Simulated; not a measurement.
# Cs2NaYbCl6, relaxed

Wanted: the geometry at rest of Cs2NaYbCl6 (a structure type of another compound, with these elements put in), relaxing cell and atoms, and its electronic structure there.

Method: DFT, r2SCAN, no spin polarisation, plane waves, PAW.

## 1. The cell

The structure is cubic, space group Fm-3m (No. 225). The conventional cell has a = 10.576 Å, b = 10.576 Å, c = 10.576 Å, α = 90.00°, β = 90.00°, γ = 90.00°. Cl (site symmetry 4mm) has 1 Na at 2.64 Å and 1 Yb at 2.64 Å and 4 Cs at 3.74 Å as nearest neighbours. Cs (site symmetry -43m) has 12 Cl at 3.74 Å as nearest neighbours. Na (site symmetry m-3m) is surrounded by 6 Cl at 2.64 Å. Around Yb (site symmetry m-3m) lie 6 Cl at 2.64 Å.

Structure file:

```
Cl Cs Na Yb
1.0
     0.00000    5.28816    5.28816
     5.28816    0.00000    5.28816
     5.28816    5.28816    0.00000
Cl Cs Na Yb
6 2 1 1
Direct
  0.75000 0.25000 0.25000
  0.25000 0.75000 0.25000
  0.25000 0.75000 0.75000
  0.75000 0.25000 0.75000
  0.25000 0.25000 0.75000
  0.75000 0.75000 0.25000
  0.25000 0.25000 0.25000
  0.75000 0.75000 0.75000
  0.50000 0.50000 0.50000
  0.00000 0.00000 0.00000
```

The first density is read from a saved solution for the starting cell.

## 2. Relaxing

Contents of input.yaml:

```yaml
crystal:
  lattice:
    - [0.0, 5.288158, 5.288158]
    - [5.288158, 0.0, 5.288158]
    - [5.288158, 5.288158, 0.0]
  atoms:
    - { symbol: Cl, position: [0.75, 0.25, 0.25] }
    - { symbol: Cl, position: [0.25, 0.75, 0.25] }
    - { symbol: Cl, position: [0.25, 0.75, 0.75] }
    - { symbol: Cl, position: [0.75, 0.25, 0.75] }
    - { symbol: Cl, position: [0.25, 0.25, 0.75] }
    - { symbol: Cl, position: [0.75, 0.75, 0.25] }
    - { symbol: Cs, position: [0.25, 0.25, 0.25] }
    - { symbol: Cs, position: [0.75, 0.75, 0.75] }
    - { symbol: Na, position: [0.5, 0.5, 0.5] }
    - { symbol: Yb, position: [0.0, 0.0, 0.0] }
kpoints:
  mp_grid: { grid: [4, 4, 4], shift: [0, 0, 0] }
magnetization:
  spin_polarized: false
scf:
  occupations: { method: fermi_dirac }
  lower_state_search: "off"
hamiltonian:
  pseudopotentials: { kind: paw }
  xc: r2scan
basis:
  ecutwfc: 500
  fft_grid_basis: typed
relax:
  max_steps: 40
  cell: { p_target: 0.0 }
output:
  forces: true
  stress: true
  eigenvalues: true
  bader: true
  populations: true
  elf: true
  write_potential: true
  volumetric_format: npy
  dos:
    e_range: [-12, 8]
    de: 0.05
    projected: { site_lists: { Cl: [Cl], Cs: [Cs], Na: [Na], Yb: [Yb] } }
checkpoint:
  read: saved_state
```

Run with:

```
$ dft run input.yaml --threads 2 --pin off --max-ram 3584MiB --backend cpu --events-out ev --progress --plain --runs-dir out
```

Before running it: what results should come out? Wanted: moves; energy gained; largest move; cell; volume; pressure at the end; character; Bader charges.

As calculated:

```
                                                 quantity                                                                      value
                                                    moves                                                                          3
                                            energy gained                                                              10.5 meV/atom
                                             largest move                                                                0.07 Å (Cl)
                     space group (0.01 Å), before / after                                                              Fm-3m / Fm-3m
                                                     cell  a = 7.560 Å, b = 7.560 Å, c = 7.560 Å, α = 60.00°, β = 60.00°, γ = 60.00°
                                                   volume                                                     30.55 Å³/atom (+3.3 %)
                                      pressure at the end                                                                   0.02 GPa
           formation energy (elements from separate runs)                                                              -2.31 eV/atom
                                                character                                                                      metal
density of states, mean within 0.25 eV of the Fermi level                                                         10 per eV per cell
                                            Bader charges                                   Cl -0.77, Cs +0.89, Na +0.88, Yb +1.98 e
```

What this shows: The volume grew by 3.3 %, and the largest move of an atom is 0.07 Å apart from the change of the cell; the energy fell by 10.5 meV per atom. The run held to 48 symmetry operations, so a lower structure without them is not ruled out. Bands cross the Fermi level: a metal; within 0.25 eV of the Fermi level the density of states averages 10 per eV per cell, mostly Yb f (69 %) and Cl p (30 %), but it varies sharply: none at the Fermi level itself, on this mesh. For an open-shell oxide or halide, a metal at this level may be the functional's error. By Bader's partition Yb gives up most (+1.98 e) and Cl takes most (-0.77 e). Set against separate runs on the elements (Cl2 molecule, Cs bcc, Na bcc, Yb fcc), it forms at -2.31 eV per atom, a bound cell by that test.

A measured lattice constant a of Cs2NaYbCl6 is 10.671 Å (300 K; powder; “Strong Anharmonicity at the Origin of Anomalous Thermal Conductivity in Double Perovskite Cs2NaYbCl6”, 2023, pmc:10916569); the calculated 10.692 Å misses it by +0.2 %. The calculation has no thermal expansion or zero-point motion, which count for tenths of a per cent.

Caveats: an odd count of electrons without spin polarisation forces a partly filled band; no spin polarisation, so a magnetic state may lie lower.

**Sources of the measured values.**

“Strong Anharmonicity at the Origin of Anomalous Thermal Conductivity in Double Perovskite Cs2NaYbCl6”, 2023, pmc:10916569 reports, for a powder of Cs2NaYbCl6 at 300 K: lattice constant a 10.671 Å.

The run behind this (10 atoms in its input) took 2.2 min (wall time) on 2 threads of Arm Neoverse V1, with a peak memory of 1.7 GiB. The host was shared with other jobs. The program was a development build.
